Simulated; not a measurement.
# SnSeO: from a guess to a relaxed structure, part 3 of 3

Where does this trial cell of SnSeO go when cell and atoms are let free?

DFT PBE, scalar-relativistic, plane waves, PAW.

## 4. Changing settings: mp_grid.shift [0.5, 0.5, 0.5], scf.algorithm density_mixing

input.yaml

```yaml
crystal:
  lattice:
    - [4.6305088149, 0.0, 0.0]
    - [-2.3152544074, 4.0101382661, 0.0]
    - [0.0, 0.0, 5.7256475215]
  atoms:
    - { symbol: Sn, position: [0.6666666667, 0.3333333333, 0.75] }
    - { symbol: Sn, position: [0.3333333333, 0.6666666667, 0.25] }
    - { symbol: Se, position: [0.6666666667, 0.3333333333, 0.25] }
    - { symbol: Se, position: [0.3333333333, 0.6666666667, 0.75] }
    - { symbol: O, position: [0.0, 0.0, 0.5] }
    - { symbol: O, position: [0.0, 0.0, 0.0] }
basis:
  ecutwfc: 420
kpoints:
  mp_grid: { grid: [12, 12, 6], shift: [0.5, 0.5, 0.5] }
hamiltonian:
  xc: pbe
scf:
  occupations: { method: gaussian, width: 0.1 }
  algorithm: density_mixing
output:
  forces: true
  eigenvalues: true
  stress: true
```

Command:

```bash
dft run input.yaml --threads 1 --pin off --max-ram 2560MiB --backend cpu --events-out ev --progress --plain --runs-dir out
```

Standard output, cut to the lines that bear on the results:

```text
Warning: crystal.symmetry: narrowed to the stabiliser of the k-point mesh — unitary ops 24 → 8; excluded 16 operations that carry a point of the 12×12×6 mesh (shift [0.5, 0.5, 0.5]) off the mesh (the run samples exactly the mesh kpoints.mp_grid names, as under crystal.symmetry.detect: [...]
Warning: RAYON_NUM_THREADS=1 ignored (pool sized by the plan → 1); use --threads N
[...]
Pseudopotentials: kind: paw
Pseudopotential: Sn, paw, valence charge 14, recommended cutoff 420 eV (normal), Sn.paw
Pseudopotential: Se, paw, valence charge 16, recommended cutoff 420 eV (normal), Se.paw
[...]
Fermi energy:    10.051720 eV
[...]
--- Forces (eV/Å), atoms counted from 1 ---
  atom   1  Sn    -0.00121228     0.00069991    -0.00000000
  atom   2  Sn     0.00121228    -0.00069991     0.00000000
  atom   3  Se    -0.00397964     0.00229765    -0.00000000
  atom   4  Se     0.00397964    -0.00229765     0.00000000
  atom   5  O     -0.00000000    -0.00000000     0.00000000
  atom   6  O     -0.00000000     0.00000000     0.00000000
[...]
--- Stress (GPa, compression-positive) ---
        0.128246       0.007992       0.000000
        0.007992       0.137474       0.000000
        0.000000       0.000000       0.086496
  P = ⅓ Tr σ = 0.1174 GPa (1.174 kbar)
--- Band table (eV; the first three rows and the last of 126) ---
[...]
```

Run time: 22 s. Hardware: 1 thread of AMD EPYC 7B13 (Zen 3), shared host; peak memory 0.72 GiB.

```tsv
run	ending	energy change	pressure (GPa)	gap (eV)	force (eV/Å)	cycles	time
step 3	converged	0	0.0	0.00	0.00	-	4.6 min
variant	converged	+0.2 meV/atom	0.1	0.00	0.00	8	22 s
```

Changing the k-point mesh and solver leaves the energy as it was (+0.2 meV/atom).

## 5. Second relaxation, mesh chosen anew

input.yaml

```yaml
crystal:
  lattice:
    - [4.6305088149, 0.0, 0.0]
    - [-2.3152544074, 4.0101382661, 0.0]
    - [0.0, 0.0, 5.7256475215]
  atoms:
    - { symbol: Sn, position: [0.6666666667, 0.3333333333, 0.75] }
    - { symbol: Sn, position: [0.3333333333, 0.6666666667, 0.25] }
    - { symbol: Se, position: [0.6666666667, 0.3333333333, 0.25] }
    - { symbol: Se, position: [0.3333333333, 0.6666666667, 0.75] }
    - { symbol: O, position: [0.0, 0.0, 0.5] }
    - { symbol: O, position: [0.0, 0.0, 0.0] }
basis:
  ecutwfc: 420
kpoints:
  mp_grid: { grid: [12, 12, 8] }
hamiltonian:
  xc: pbe
scf:
  occupations: { method: gaussian, width: 0.1 }
output:
  forces: true
  stress: true
  eigenvalues: true
  write_density: true
  write_potential: true
  elf: true
  volumetric_format: npy
relax:
  adjacent_minimum: "off"
  f_tol: 0.01
  max_steps: 80
  cell: { stress_tol: 0.05 }
```

Command:

```bash
dft run input.yaml --threads 1 --pin off --max-ram 2560MiB --backend cpu --events-out ev --progress --plain --runs-dir out
```

Standard output:

```text
Warning: RAYON_NUM_THREADS=1 ignored (pool sized by the plan → 1); use --threads N
Engine: dft, x86_64-unknown-linux-gnu
Pseudopotentials: kind: paw
Pseudopotential: Sn, paw, valence charge 14, recommended cutoff 420 eV (normal), Sn.paw
Pseudopotential: Se, paw, valence charge 16, recommended cutoff 420 eV (normal), Se.paw
Pseudopotential: O, paw, valence charge 6, recommended cutoff 420 eV (normal), O.paw
Functional definition: PBE
  parameter kappa = 0.804
  parameter beta = 0.06672455060314922
  exchange = pbe_x(kappa = kappa, mu = beta*pi^2/3)
  correlation = pbe_c(beta = beta)
Crystal: 6 atoms, lattice volume = 106.319 Å³
Basis set: ecut = 420 eV, 2101 PW (Γ), exchange–correlation on 64×64×80 points (8 copies of the dense FFT grid, shifted against one another)
Bands: 44, of which v1, the nominal top of the filled ones, is band 36 counted from 1 (35 counted from 0)
Symmetry: 24 space group operations
Space group: P63/mmc (ITA 194), of the structure as read, at distance tolerance 4.7e-5 Å
k-points: 95 of 1152
Non-local potential: Sn, projectors of the file, l = 0: 2, l = 1: 2, l = 2: 2, l = 3: 2
Non-local potential: Se, projectors of the file, l = 0: 2, l = 1: 2, l = 2: 3, l = 3: 1
Non-local potential: O, projectors of the file, l = 0: 2, l = 1: 2, l = 2: 1
PAW form: soft (Blöchl's): semilocal exchange-correlation on the pseudo side does not see the compensation charge
PAW one-centre angular grid: Sn, 590 points (default); XC on 64 Gauss nodes
PAW one-centre angular grid: Se, 590 points (default); XC on 64 Gauss nodes
PAW one-centre angular grid: O, 110 points (default); XC on 64 Gauss nodes
Initial density: superposition of atomic densities (neutral atoms: chi_scale 0, normalization atom), corrected by the library's trained network
Initial wavefunctions: pseudopotential atomic-orbital guess
Functional: x = pbe(κ = 0.804, μ = 0.2195149727645171), c = pbe(β = 0.06672455060314922)
SCF iter   1: F=—  HF=-24115.308230 eV  |F-HF|=—  |Δ(HF+E_count)|=         —  Δρ=1.03e-2  dr2=1.07e-1  ethr=1.77e-3  ⟨swp⟩=6.9  Hψ=16609  notcnv=0  defer=53
preconditioner: auto → Kerker (q_TF=auto, 2.557 Å⁻¹)  [metal: Δε(μ)=0.004 eV  Ē_g=15.654 eV  σ=0.100 eV  W_gap=0.02  n_scr=22 (ndim 8)  ℏωp=26.0 eV  f_vac=0.000  D(μ)=3.51/eV (n_scr^D=22)]
SCF iter   2: F=—  HF=-24115.296832 eV  |F-HF|=—  |Δ(HF+E_count)|=   1.14e-2  Δρ=5.00e-3  dr2=3.19e-2  ethr=1.49e-4  ⟨swp⟩=1.0  Hψ=4940  notcnv=0  defer=61
SCF iter   3: F=—  HF=-24115.293011 eV  |F-HF|=—  |Δ(HF+E_count)|=   3.82e-3  Δρ=7.57e-4  dr2=5.65e-4  ethr=4.43e-5  ⟨swp⟩=1.9  Hψ=4214  notcnv=0  defer=61
SCF iter   4: F=—  HF=-24115.292742 eV  |F-HF|=—  |Δ(HF+E_count)|=   2.68e-4  Δρ=3.13e-4  dr2=1.86e-4  ethr=7.84e-7  ⟨swp⟩=2.1  Hψ=6771  notcnv=0  defer=61
SCF iter   5: F=—  HF=-24115.292702 eV  |F-HF|=—  |Δ(HF+E_count)|=   4.04e-5  Δρ=1.25e-4  dr2=9.96e-6  ethr=2.58e-7  ⟨swp⟩=2.0  Hψ=6463  notcnv=0  defer=61
SCF iter   6: F=—  HF=-24115.292644 eV  |F-HF|=—  |Δ(HF+E_count)|=   5.76e-5  Δρ=4.21e-5  dr2=1.87e-6  ethr=1.38e-8  ⟨swp⟩=2.0  Hψ=6884  notcnv=0  defer=61
SCF iter   7: F=—  HF=-24115.292644 eV  |F-HF|=—  |Δ(HF+E_count)|=   6.25e-8  Δρ=1.60e-5  dr2=1.75e-7  ethr=2.60e-9  ⟨swp⟩=2.0  Hψ=7415  notcnv=0  defer=61
SCF iter   8: F=-24115.292644 eV  HF=-24115.292644 eV  |F-HF|=2.10e-9  |Δ(HF+E_count)|=   1.00e-7  Δρ=5.77e-6  dr2=2.17e-8  ethr=1.39e-10  ⟨swp⟩=12.5  Hψ=30467  notcnv=0
SCF 1 converged in 8 iterations: F = -24115.292644 eV  dr2 = 2.17e-8
relax step   1: F+E_penalty+E_count = -24115.29264424 eV  Δ(F+E_penalty+E_count) = +0.000e0 eV  max|allowed force component| = 7.401e-17 eV/Å  Δτ_max = 0.0000 Å  P = +0.056 GPa  Ω = 106.319 Å³  (8 SCF iters, dr2 threshold 1.00e-7 eV, accepted)
Crystal: 6 atoms, lattice volume = 106.439 Å³
Basis set: ecut = 420 eV, 2125 PW (Γ), exchange–correlation on 64×64×80 points (8 copies of the dense FFT grid, shifted against one another)
Initial density: handed on by an earlier stage of this run
Initial wavefunctions: those handed on with the density
iter 1 solved again at ethr=1.32e-7 eV; its pass at ethr=3.10e-3 eV (dr2=9.50e-5 eV) is discarded
SCF iter   1: F=—  HF=-24115.292525 eV  |F-HF|=—  |Δ(HF+E_count)|=         —  Δρ=3.59e-4  dr2=9.12e-5  ethr=1.32e-7  ⟨swp⟩=2.1  Hψ=17926  notcnv=0
preconditioner: auto → Kerker (q_TF=auto, 2.556 Å⁻¹)  [metal: Δε(μ)=0.017 eV  Ē_g=15.638 eV  σ=0.100 eV  W_gap=0.09  n_scr=22 (ndim 8)  ℏωp=26.0 eV  f_vac=0.000  D(μ)=3.81/eV (n_scr^D=22)]
SCF iter   2: F=—  HF=-24115.292465 eV  |F-HF|=—  |Δ(HF+E_count)|=   6.05e-5  Δρ=1.17e-4  dr2=1.60e-5  ethr=1.27e-7  ⟨swp⟩=1.0  Hψ=4180  notcnv=0
SCF iter   3: F=—  HF=-24115.292459 eV  |F-HF|=—  |Δ(HF+E_count)|=   5.81e-6  Δρ=2.67e-5  dr2=7.78e-7  ethr=2.22e-8  ⟨swp⟩=1.0  Hψ=4184  notcnv=0
iter 4 did not close the SCF: its close was put off for the readings that it lacked (scf_convergence_deferred on its scf_iter line)
SCF iter   4: F=-24115.292459 eV  HF=-24115.292459 eV  |F-HF|=2.52e-9  |Δ(HF+E_count)|=   8.35e-8  Δρ=4.06e-6  dr2=1.18e-8  ethr=1.08e-9  ⟨swp⟩=1.6  Hψ=4265  notcnv=0
iter 5 did not close the SCF: its close was put off for the readings that it lacked (scf_convergence_deferred on its scf_iter line)
SCF iter   5: F=-24115.292459 eV  HF=-24115.292459 eV  |F-HF|=6.98e-10  |Δ(HF+E_count)|=   1.16e-9  Δρ=1.11e-6  dr2=1.31e-9  ethr=1.64e-11  ⟨swp⟩=2.0  Hψ=6629  notcnv=0
SCF iter   6: F=-24115.292459 eV  HF=-24115.292459 eV  |F-HF|=7.28e-12  |Δ(HF+E_count)|=  1.82e-10  Δρ=5.37e-7  dr2=2.14e-10  ethr=1.82e-12  ⟨swp⟩=4.9  Hψ=20634  notcnv=0
SCF 2 converged in 6 iterations: F = -24115.292459 eV  dr2 = 2.14e-10
relax step   2: F+E_penalty+E_count = -24115.29245905 eV  Δ(F+E_penalty+E_count) = +1.852e-4 eV  max|allowed force component| = 1.434e-16 eV/Å  Δτ_max = 0.0000 Å  P = -0.037 GPa  Ω = 106.439 Å³  energy of the carried Pulay correction = -2.180e-4 eV  (6 SCF iters, dr2 threshold 2.24e-8 eV, accepted)
Initial wavefunctions: pseudopotential atomic-orbital guess (no wavefunctions were taken with the density)
iter 1 solved again at ethr=2.40e-7 eV; its pass at ethr=3.10e-3 eV (dr2=1.73e-4 eV) is discarded
SCF iter   1: F=—  HF=-24115.292565 eV  |F-HF|=—  |Δ(HF+E_count)|=         —  Δρ=1.42e-4  dr2=4.70e-7  ethr=2.40e-7  ⟨swp⟩=2.9  Hψ=25942  notcnv=0
preconditioner: auto → Kerker (q_TF=auto, 2.556 Å⁻¹)  [metal: Δε(μ)=0.016 eV  Ē_g=15.639 eV  σ=0.100 eV  W_gap=0.09  n_scr=22 (ndim 8)  ℏωp=26.0 eV  f_vac=0.000  D(μ)=3.84/eV (n_scr^D=22)]
SCF iter   2: F=—  HF=-24115.292634 eV  |F-HF|=—  |Δ(HF+E_count)|=   6.88e-5  Δρ=7.21e-5  dr2=1.17e-7  ethr=6.52e-10  ⟨swp⟩=2.2  Hψ=7034  notcnv=0
SCF iter   3: F=—  HF=-24115.292676 eV  |F-HF|=—  |Δ(HF+E_count)|=   4.16e-5  Δρ=4.71e-6  dr2=2.73e-9  ethr=1.62e-10  ⟨swp⟩=2.0  Hψ=5632  notcnv=0
SCF iter   4: F=—  HF=-24115.292676 eV  |F-HF|=—  |Δ(HF+E_count)|=   1.18e-7  Δρ=6.58e-7  dr2=1.30e-10  ethr=3.79e-12  ⟨swp⟩=2.3  Hψ=6521  notcnv=0
iter 5 did not close the SCF: its close was put off for the readings that it lacked (scf_convergence_deferred on its scf_iter line)
SCF iter   5: F=-24115.292676 eV  HF=-24115.292676 eV  |F-HF|=1.09e-11  |Δ(HF+E_count)|=  1.02e-10  Δρ=9.24e-8  dr2=1.54e-11  ethr=1.00e-12  ⟨swp⟩=1.0  Hψ=4180  notcnv=0
SCF iter   6: F=-24115.292676 eV  HF=-24115.292676 eV  |F-HF|=7.28e-12  |Δ(HF+E_count)|=    0.00e0  Δρ=4.83e-8  dr2=5.06e-12  ethr=1.00e-12  ⟨swp⟩=4.3  Hψ=17979  notcnv=0
SCF 3 converged in 6 iterations: F = -24115.292676 eV  dr2 = 5.06e-12
relax step   3: F+E_penalty+E_count = -24115.29267580 eV  Δ(F+E_penalty+E_count) = -2.167e-4 eV  max|allowed force component| = 1.534e-16 eV/Å  Δτ_max = 0.0000 Å  P = -0.034 GPa  Ω = 106.439 Å³  stress off target by 3.51e-2 GPa  SCF on the basis re-selected at this cell (its energy is not comparable with the rows above)  (6 SCF iters)
basis re-selected at this cell: Δ(F+E_penalty+E_count) = -2.167e-4 eV, ΔP = +0.003 GPa vs the last step (what re-selecting the basis moved, of the pressure what is left beyond the Pulay correction that the steps carried, after the strain that the cell walked since its last selection, with what the two solves' SCF thresholds leave and, on support functions, any second-order correction that the steps lacked; it is no measure of the basis error at this ecutwfc). This SCF's stress stands 3.51e-2 GPa from its target on what of the cell is left free (relax.cell.stress_tol is 5.00e-2 GPa) and its largest allowed force component is 1.53e-16 eV/Å (relax.f_tol is 1.00e-2 eV/Å): within both
SCF converged after 6 iterations
Free energy (F): -24115.292676 eV
Harris-Foulkes:  -24115.292676 eV  (|F-HF|=7.28e-12)
Internal energy: -24115.273500 eV  (E = F + TS)
E sigma→0 (E₀):  -24115.283088 eV
Entropy (-TS):   -0.019176 eV (-3.196 meV/atom)
Fermi energy:    10.049629 eV
--- Per-component energies (eV) ---
  E_band       = -858.055694
  E_kinetic    = 947.806688
  E_local      = -6481.328596  (includes V_loc(G=0)·N_el)
  E_nonlocal   = -1156.973696
  E_hartree    = 3374.369573
  E_xc         = -1117.561921
  E_vxc        = -572.054222  (∫ρ·V_xc dr)
  E_paw        = -12410.809042  (= ΣΔE_a)
  E_vpaw       = -344.248312  (= ΣTr[D̂ρ^β])
  E_aug_tail   = 0.003354  (compensation charges beyond the density's cutoff)
  E_ewald      = -7270.779860
  E_smearing   = -0.019176  (= −TS)
  E_closure    = 0.000000  (closes the sum)
  Σ components = -24115.292676   (vs F -24115.292676, Δ=0.00e0)
--- Forces (eV/Å), atoms counted from 1 ---
  atom   1  Sn    -0.00000000    -0.00000000     0.00000000
  atom   2  Sn     0.00000000     0.00000000    -0.00000000
  atom   3  Se     0.00000000    -0.00000000     0.00000000
  atom   4  Se     0.00000000     0.00000000    -0.00000000
  atom   5  O      0.00000000     0.00000000     0.00000000
  atom   6  O      0.00000000     0.00000000     0.00000000
  max |Σ_I F_I| component: 4.63e-17 eV/Å
--- Stress (GPa, compression-positive) ---
       -0.034210       0.000000      -0.000000
       -0.000000      -0.034210      -0.000000
       -0.000000      -0.000000      -0.035051
  P = ⅓ Tr σ = -0.0345 GPa (-0.345 kbar)
--- Band table (eV; the first three rows and the last of 95) ---
  k-point 0: bands = ["-38.1529", "-38.1529", "-38.1528", "-38.1528", "-38.0993", "-38.0993", "-38.0989", "-38.0989", "-38.0864", "-38.0863", "-11.5721", "-11.5045", "-11.4782", "-11.4782", "-11.4641", "-11.4641", "-11.4639", "-11.4639", "-11.4457", "-11.4457", "-6.3347", "-5.3684", "-3.7397", "-2.9305", "4.5615", "4.6253", "6.0519", "6.0519", "6.7264", "7.0485", "7.0485", "7.8899", "8.4859", "8.4859", "8.7391", "9.0084", "9.0084", "10.1829", "13.7334", "13.7334", "14.6741", "14.6741", "15.9355", "16.1742"]
  k-point 1: bands = ["-38.1529", "-38.1529", "-38.1528", "-38.1528", "-38.0993", "-38.0993", "-38.0989", "-38.0989", "-38.0864", "-38.0863", "-11.5688", "-11.5063", "-11.4793", "-11.4793", "-11.4659", "-11.4659", "-11.4617", "-11.4617", "-11.4451", "-11.4451", "-6.3016", "-5.4082", "-3.7189", "-2.9769", "4.2032", "5.2275", "6.1019", "6.1019", "6.2054", "7.0514", "7.0514", "8.4294", "8.4294", "8.4861", "8.8383", "8.9433", "8.9433", "10.1181", "13.7808", "13.7808", "14.5956", "14.5956", "15.0862", "16.4597"]
  k-point 2: bands = ["-38.1529", "-38.1529", "-38.1528", "-38.1528", "-38.0993", "-38.0993", "-38.0990", "-38.0990", "-38.0864", "-38.0863", "-11.5597", "-11.5117", "-11.4807", "-11.4807", "-11.4702", "-11.4702", "-11.4569", "-11.4569", "-11.4445", "-11.4445", "-6.2056", "-5.5207", "-3.6570", "-3.0990", "4.0576", "5.4759", "6.0689", "6.2461", "6.2461", "7.0322", "7.0322", "8.3146", "8.3146", "8.7725", "8.7725", "9.0861", "9.1389", "10.2414", "13.6871", "13.9014", "13.9014", "14.4547", "14.4547", "16.5197"]
  k-point 94: bands = ["-38.1529", "-38.1529", "-38.1529", "-38.1529", "-38.0991", "-38.0991", "-38.0991", "-38.0991", "-38.0863", "-38.0863", "-11.5203", "-11.5203", "-11.4753", "-11.4753", "-11.4677", "-11.4677", "-11.4629", "-11.4629", "-11.4527", "-11.4527", "-5.5622", "-5.5622", "-3.3529", "-3.3529", "1.6647", "1.6647", "5.6465", "5.6465", "8.2405", "8.2405", "8.3484", "8.3484", "9.3738", "9.3738", "9.4602", "9.4602", "12.0709", "12.0709", "12.0762", "12.0762", "14.2508", "14.2508", "16.8830", "16.8830"]
--- Relaxed structure (2 steps of the walk, 2 accepted, 1 SCFs on fresh bases) ---
  F+E_penalty+E_count = -24115.29267580 eV   max|allowed force component| = 1.534e-16 eV/Å   (the final SCF, on the basis selected at the relaxed cell)
  cell:  # Å, volume = 106.4387 Å³
    - [4.633845728190481, -2.888826417677202e-11, 3.432983210272835e-20]
    - [-2.3169228640702224, 4.013028117845401, -1.716491605118057e-20]
    - [4.2449010670546963e-20, -2.482883034603925e-33, 5.723815491520794]
  atoms:
    - { symbol: Sn, position: [0.6666666666666667, 0.3333333333333333, 0.7499999999999998] }
    - { symbol: Sn, position: [0.33333333333333337, 0.6666666666666667, 0.24999999999999997] }
    - { symbol: Se, position: [0.6666666666666667, 0.3333333333333333, 0.24999999999999997] }
    - { symbol: Se, position: [0.33333333333333337, 0.6666666666666667, 0.7499999999999998] }
    - { symbol: O, position: [-2.5578757073892976e-35, -2.0011050914244227e-35, 0.49999999999999994] }
    - { symbol: O, position: [-2.6324682662270824e-35, -2.001105091424615e-35, -2.9198692052880017e-37] }
```

Wall time 59 s (1 thread of AMD EPYC 7B13 (Zen 3), shared host); peak memory 0.66 GiB.

The steps of the relaxation:

| step | E - E(step 1) (eV/cell) | largest force component (eV/Å) | pressure (GPa) | volume (Å³) |
| --- | --- | --- | --- | --- |
| 1 | 0.0000 | 0.0000 | 0.06 | 106.32 |
| 2 | 0.0002 | 0.0000 | -0.04 | 106.44 |
| 3 | 0.0000 | 0.0000 | -0.03 | 106.44 |

Step 1 is the start. Step 3 repeats the geometry before it on a plane-wave basis chosen anew for that cell, so its energy need not be comparable with the rows above.

|  | before | after | change |
| --- | --- | --- | --- |
| a (Å) | 4.631 | 4.634 | +0.1 % |
| b (Å) | 4.631 | 4.634 | +0.1 % |
| c (Å) | 5.726 | 5.724 | 0.0 % |
| volume (Å³/atom) | 17.72 | 17.74 | +0.1 % |
| shortest distance (Å) | 2.673 | 2.675 | +0.1 % |
| space group (0.01 Å) | P6_3/mmc | P6_3/mmc | same |

Forces and stress were held to the start's 24 operations: a distortion of lower symmetry was not tested.

Density in a lattice plane of the grid's cell (edges 4.63 and 5.72 Å, at 0.333 of the third edge), which holds Sn and Se.

Ten even steps from ' ' (0.07 e/Å³) to '@' (37.51 e/Å³):
```
                                        
                                        
                          ..            
                        ..::::..        
                      ..::----::        
                        ..::::..        
                                        
                                        
                                        
                                        
                                        
                                        
                                        
                        ::++==..        
                      ..++@@%%--        
                        ::++==..        
                          ..            
                                        
                                        
                                        
```
Columns run along the first of these edges and rows up along the second, over one cell in 20 and 20 even steps from the bottom left corner. Atoms in the plane (fractional): Sn at (0.67, 0.75), Se at (0.67, 0.25).

ELF in the same plane.

Ten even steps from '0' (0.00) to '9' (0.82):
```
00011000112333333210
11111111123333333221
21111112233321123332
33222233333100002333
33333333333100001333
33222233333200002333
21111112233321123332
11111111123333333221
00011000112333332210
00111100012455553210
00111100125788886421
11111111257999998742
21111112579998899864
32222224689864468975
32222224789741258986
32222224689864468975
21111112479998899864
11111111257999998742
00111100125788886421
00111100012455553210
```
Columns run along the first of these edges and rows up along the second, over one cell in 20 and 20 even steps from the bottom left corner. Atoms in the plane (fractional): Sn at (0.67, 0.75), Se at (0.67, 0.25).

Both are smooth fields of the valence electrons: close to the nuclei they are not physical.

The highest ELF values outside the cores: 0.84 in the shell around O, 0.6 Å from O; 0.83 in the shell around Se, 0.8 Å from Se; 0.82 on the Se–Sn line, 0.9 Å from Se.

## 6. What came out

This closing draws on all 3 parts. Changes of volume or cell count from the first structure of part 1.

| quantity | value |
| --- | --- |
| symmetry at the end (tolerance 0.05 Å) | space group P6_3/mmc (No. 194) |
| conventional cell | a = 4.634 Å, b = 4.634 Å, c = 5.724 Å, α = 90.00°, β = 90.00°, γ = 120.00° |
| volume | 17.74 Å³/atom |
| energy over the elements (uncorrected; H, N, O, F and Cl as molecules), grey Sn | +0.21 eV/atom |
| gap on the mesh | none (metal) |

In words: The space group P6_3/mmc (No. 194) is kept, and the volume per atom shrinks by 15.0 % from the first guess. The formation energy is positive, so the separate elements lie lower. No finished test with a distortion of lower symmetry is shown, so the end may be a saddle point.
